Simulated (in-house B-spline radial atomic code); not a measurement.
# Rh¹¹⁺: ionisation energy by several methods

Wanted: one ionisation energy, Rh¹¹⁺ to configuration [Ar] 3d10 4s2 4p3, up the ladder of functionals.

Method: non-relativistic, several functionals, spin-polarised, exact exchange averaged over the configuration; spherical all-electron atom at the radial basis limit. Code: in-house B-spline radial atomic code version 1.

## 1. Starting point

| Property | Result |
| --- | --- |
| element | rhodium (Z = 45) |
| charge | +11 |
| electrons | 34 |
| configuration | [Ar] 3d10 4s2 4p4 |
| nucleus | point |

The outer shells:

[Ar] 3d10 4s2 4p4
```
[Ar] core
3d [↑↓][↑↓][↑↓][↑↓][↑↓]
4s [↑↓]
4p [↑↓][↑ ][↑ ]
```

Where spins are not typed, each open shell is filled with up spins first.

## 2. PBE0, a global hybrid

Settings of the run:

```ini
Z = 45
electrons = 34.0
configuration = [Ar] 3d10 4s2 4p4
hamiltonian = nr
method = pbe0
spin_polarised = True
exact_exchange = averaged over the configuration
```

Launch:

```sh
$ python run_scf.py task.json out
```

One command runs all members of the session, one after another, from task.json.

From the run's result record (rounded, not every field):

```text
{
  "status": "converged",
  "scf [iteration, energy, orbital gradient]": [
    [1, -4625.35081682, 1.57],
    [2, -4644.83226507, 0.788],
    [3, -4649.21139765, 0.225],
    [4, -4649.59824707, 0.0649],
    [5, -4649.62427563, 0.0285],
    [6, -4649.63113433, 0.000579],
    [7, -4649.63113767, 5.22e-05],
    [8, -4649.63113769, 1.4e-06],
    [9, -4649.63113769, 9.87e-08]
  ],
  "energy [hartree]": {"total": -4649.63113769, "kinetic": 4647.96725487, "nuclear": -10785.7731123, "coulomb": 1616.3191184, "exact_exchange": -31.6079132624, "xc": -96.5364854205},
  "orbitals [hartree, bohr; first row names the columns]": [
    ["name", "occ", "eps", "<r>", "<r^2>", "<1/r>", "r_max", "density_at_nucleus", "spin_orbit_zeta"],
    ["1s up", 1.0, -833.53524, 0.033849, 0.0015331, 44.48, 0.022399, 28354.0, "-"],
    ["1s down", 1.0, -833.51032, 0.033849, 0.001533, 44.481, 0.022399, 28355.0, "-"],
    ["2s up", 1.0, -126.45994, 0.14714, 0.025442, 10.093, 0.12462, 2909.5, "-"],
    ["2s down", 1.0, -126.44512, 0.14713, 0.025438, 10.093, 0.12462, 2909.4, "-"],
    ["2p up", 3.0, -117.78837, 0.12592, 0.019303, 10.084, 0.097899, "-", 3.2988],
    ["2p down", 3.0, -117.76273, 0.12593, 0.019306, 10.083, 0.097914, "-", 3.298],
    ["3s up", 1.0, -29.442348, 0.40047, 0.18319, 3.5779, 0.36169, 538.3, "-"],
    ["3s down", 1.0, -29.412025, 0.40033, 0.18298, 3.5776, 0.36181, 537.9, "-"],
    ["3p up", 3.0, -25.992735, 0.39303, 0.1791, 3.4916, 0.3485, "-", 0.57074],
    ["3p down", 3.0, -25.954022, 0.39311, 0.17912, 3.4896, 0.34875, "-", 0.56981],
    ["3d up", 5.0, -19.659392, 0.36621, 0.15958, 3.3298, 0.2903, "-", 0.072688],
    ["3d down", 5.0, -19.630597, 0.36584, 0.15915, 3.3315, 0.29033, "-", 0.072764],
    ["4s up", 1.0, -10.287597, 0.92085, 0.94991, 1.4891, 0.86782, 118.22, "-"],
    ["4s down", 1.0, -10.074155, 0.92233, 0.95378, 1.4877, 0.86673, 118.08, "-"],
    ["4p up", 3.0, -9.0763896, 0.9571, 1.0316, 1.4137, 0.89602, "-", 0.11832],
    ["4p down", 1.0, -8.9239378, 0.95924, 1.0374, 1.4127, 0.89541, "-", 0.11855]
  ],
  "sum_r [bohr^k]": {"-1": 239.6838, "1": 13.61065, "2": 9.240247},
  "density_at_nucleus [bohr^-3]": 63840.94,
  "spin_density_at_nucleus [bohr^-3]": -0.41698,
  "mass_velocity [hartree]": -330.5225,
  "darwin [hartree]": 240.3047,
  "radius_at_0.001 [bohr]": 2.116,
  "radius_enclosing_fraction [bohr]": {"0.5": 0.3174, "0.9": 0.9036, "0.99": 1.472},
  "slater [hartree]": {
    "F0(4s up,4s up)": 0.97399,
    "F0(4s up,4s down)": 0.97322,
    "F0(4s up,4p up)": 0.95494,
    "G1(4s up,4p up)": 0.65787,
    "F0(4s up,4p down)": 0.95386,
    "F0(4s down,4s down)": 0.97246,
    "F0(4s down,4p up)": 0.95421,
    "F0(4s down,4p down)": 0.95313,
    "G1(4s down,4p down)": 0.65579,
    "F0(4p up,4p up)": 0.93729,
    "F2(4p up,4p up)": 0.49989,
    "F0(4p up,4p down)": 0.93627,
    "F2(4p up,4p down)": 0.49873,
    "F0(4p down,4p down)": 0.93524,
    "F2(4p down,4p down)": 0.49758
  },
  "ionisation_energy [hartree]": 9.21791728
}
```

It took 0.39 s on 1 thread, shared host.

The run also solves the next ion with the same method; the record keeps the difference, ionisation_energy. radius_at_0.001 is where the density falls to 0.001 electrons per bohr³.

Radial density 4πr²n(r) and radial functions P(r) = rR(r):

| r (bohr) | 4πr²n | 4s down | 4p down |
| --- | --- | --- | --- |
| 0.00246 | 3.890 | 0.0847 | 0.0027 |
| 0.00359 | 7.485 | 0.1172 | 0.0057 |
| 0.00525 | 13.79 | 0.1584 | 0.0117 |
| 0.00768 | 23.73 | 0.2056 | 0.0236 |
| 0.0112 | 36.87 | 0.2502 | 0.0464 |
| 0.0164 | 49.99 | 0.2741 | 0.0884 |
| 0.0240 | 56.10 | 0.2440 | 0.1590 |
| 0.0351 | 51.90 | 0.1206 | 0.2625 |
| 0.0514 | 48.65 | -0.1114 | 0.3801 |
| 0.0751 | 61.06 | -0.3723 | 0.4388 |
| 0.110 | 70.49 | -0.4449 | 0.3083 |
| 0.161 | 53.26 | -0.0944 | -0.0966 |
| 0.235 | 48.42 | 0.5126 | -0.5727 |
| 0.343 | 54.36 | 0.6499 | -0.5890 |
| 0.502 | 27.21 | -0.1656 | 0.1636 |
| 0.734 | 11.31 | -1.1209 | 1.0470 |
| 1.07 | 7.202 | -1.0700 | 1.0854 |
| 1.57 | 1.075 | -0.3810 | 0.4481 |
| 2.30 | 0.01856 | -0.0431 | 0.0632 |
| 3.36 | 1.687e-05 | -0.0010 | 0.0021 |

Clear maxima of the radial density (full grid of the record): 0.024, 0.11, 0.28 bohr.

X-ray form factor of the spherical density:

| sinθ/λ (1/Å) | f (electrons) |
| --- | --- |
| 0 | 34.000 |
| 0.1 | 33.334 |
| 0.2 | 31.508 |
| 0.3 | 28.949 |
| 0.4 | 26.142 |
| 0.6 | 21.077 |
| 0.8 | 17.223 |
| 1 | 14.154 |
| 1.4 | 9.506 |
| 1.8 | 6.873 |
| 2.5 | 5.015 |
| 4 | 2.807 |
| 6 | 1.433 |

## 3. HSE06, a range-separated hybrid

Changes to the settings of step 2:

```diff
@@ -4,3 +4,3 @@
 hamiltonian = nr
-method = pbe0
+method = hse06
 spin_polarised = True
```

Main fields:

```text
{
  "status": "converged",
  "iterations": 9,
  "energy [hartree]": {"total": -4649.5722653, "kinetic": 4647.91023152, "nuclear": -10785.6001552, "coulomb": 1616.21445517, "exact_exchange": -31.0955324356, "xc": -97.0012644123},
  "orbitals [hartree, bohr; first row names the columns]": [
    ["name", "occ", "eps", "<r>"],
    ["1s up", 1.0, -833.52522, 0.033847],
    ["1s down", 1.0, -833.50081, 0.033847],
    ["2s up", 1.0, -126.4402, 0.14712],
    ["2s down", 1.0, -126.42588, 0.14711],
    ["2p up", 3.0, -117.75716, 0.12592],
    ["2p down", 3.0, -117.73187, 0.12593],
    ["3s up", 1.0, -29.429755, 0.40039],
    ["3s down", 1.0, -29.399561, 0.40029],
    ["3p up", 3.0, -25.97572, 0.393],
    ["3p down", 3.0, -25.937162, 0.39313],
    ["3d up", 5.0, -19.638501, 0.36624],
    ["3d down", 5.0, -19.609941, 0.36594],
    ["4s up", 1.0, -10.269621, 0.921],
    ["4s down", 1.0, -10.059582, 0.92214],
    ["4p up", 3.0, -9.0577216, 0.95741],
    ["4p down", 1.0, -8.9080375, 0.95919]
  ],
  "sum_r [bohr^k]": {"-1": 239.68, "1": 13.61197, "2": 9.242402},
  "ionisation_energy [hartree]": 9.22277408
}
```

Wall time 0.69 s (1 thread, shared host).

## 4. r2SCAN0, a global hybrid

Changes to the settings of step 3:

```diff
@@ -4,3 +4,3 @@
 hamiltonian = nr
-method = hse06
+method = r2scan0
 spin_polarised = True
```

Main fields:

```text
{
  "status": "converged",
  "iterations": 8,
  "energy [hartree]": {"total": -4649.98468741, "kinetic": 4648.32531276, "nuclear": -10786.0450303, "coulomb": 1616.24715041, "exact_exchange": -31.6125988794, "xc": -96.8995214331},
  "orbitals [hartree, bohr; first row names the columns]": [
    ["name", "occ", "eps", "<r>"],
    ["1s up", 1.0, -834.78266, 0.033854],
    ["1s down", 1.0, -834.74976, 0.033853],
    ["2s up", 1.0, -126.98886, 0.14708],
    ["2s down", 1.0, -126.97766, 0.14707],
    ["2p up", 3.0, -118.20465, 0.12593],
    ["2p down", 3.0, -118.17589, 0.12594],
    ["3s up", 1.0, -29.68409, 0.39979],
    ["3s down", 1.0, -29.654479, 0.3997],
    ["3p up", 3.0, -26.172701, 0.39265],
    ["3p down", 3.0, -26.131265, 0.39278],
    ["3d up", 5.0, -19.746146, 0.36628],
    ["3d down", 5.0, -19.712689, 0.36591],
    ["4s up", 1.0, -10.342792, 0.92177],
    ["4s down", 1.0, -10.098826, 0.92444],
    ["4p up", 3.0, -9.1033917, 0.95753],
    ["4p down", 1.0, -8.9228499, 0.96032]
  ],
  "sum_r [bohr^k]": {"-1": 239.6899, "1": 13.6133, "2": 9.245193},
  "ionisation_energy [hartree]": 9.20418433
}
```

It took 0.32 s on 1 thread, shared host.

Meta-GGA runs start from a PBE run whose iterations are not counted.

## 5. Results

| method | rung | total energy (hartree) | ΔSCF (eV) | −ε highest (eV) | ΔSCF less tabulated (eV) |
| --- | --- | --- | --- | --- | --- |
| PBE0 | global hybrid | -4649.6311 | 250.83 | 242.83 (4p down) | -1.27 |
| r2SCAN0 | global hybrid | -4649.9847 | 250.46 | 242.80 (4p down) | -1.64 |
| HSE06 | range-separated hybrid | -4649.5723 | 250.96 | 242.40 (4p down) | -1.14 |

The tabulated ionisation energy is 252.1 ± 2.5 eV (tabulated theoretical; NIST Atomic Spectra Database). HSE06 comes nearest (-1.14 eV) and r2SCAN0 is farthest (-1.64 eV, 0.65 %). The table's own uncertainty is as large as these misses, so the order means little. All methods miss on the same side by much the same amount, which points to something that they share. These runs lack relativity altogether, which can outweigh the gaps between the methods, so the nearest may be so by luck. These runs leave out relativity, which matters at this nuclear charge. Open shells are averaged (over orientations, and over spins where the run is restricted), while tables refer to the lowest levels.

What each method cost (CPU seconds, one thread, shared host; runs marked * also made radial tables):

| method | CPU time | miss (eV) |
| --- | --- | --- |
| r2SCAN0 | 0.32 s | -1.64 |
| PBE0* | 0.39 s | -1.27 |
| HSE06 | 0.69 s | -1.14 |
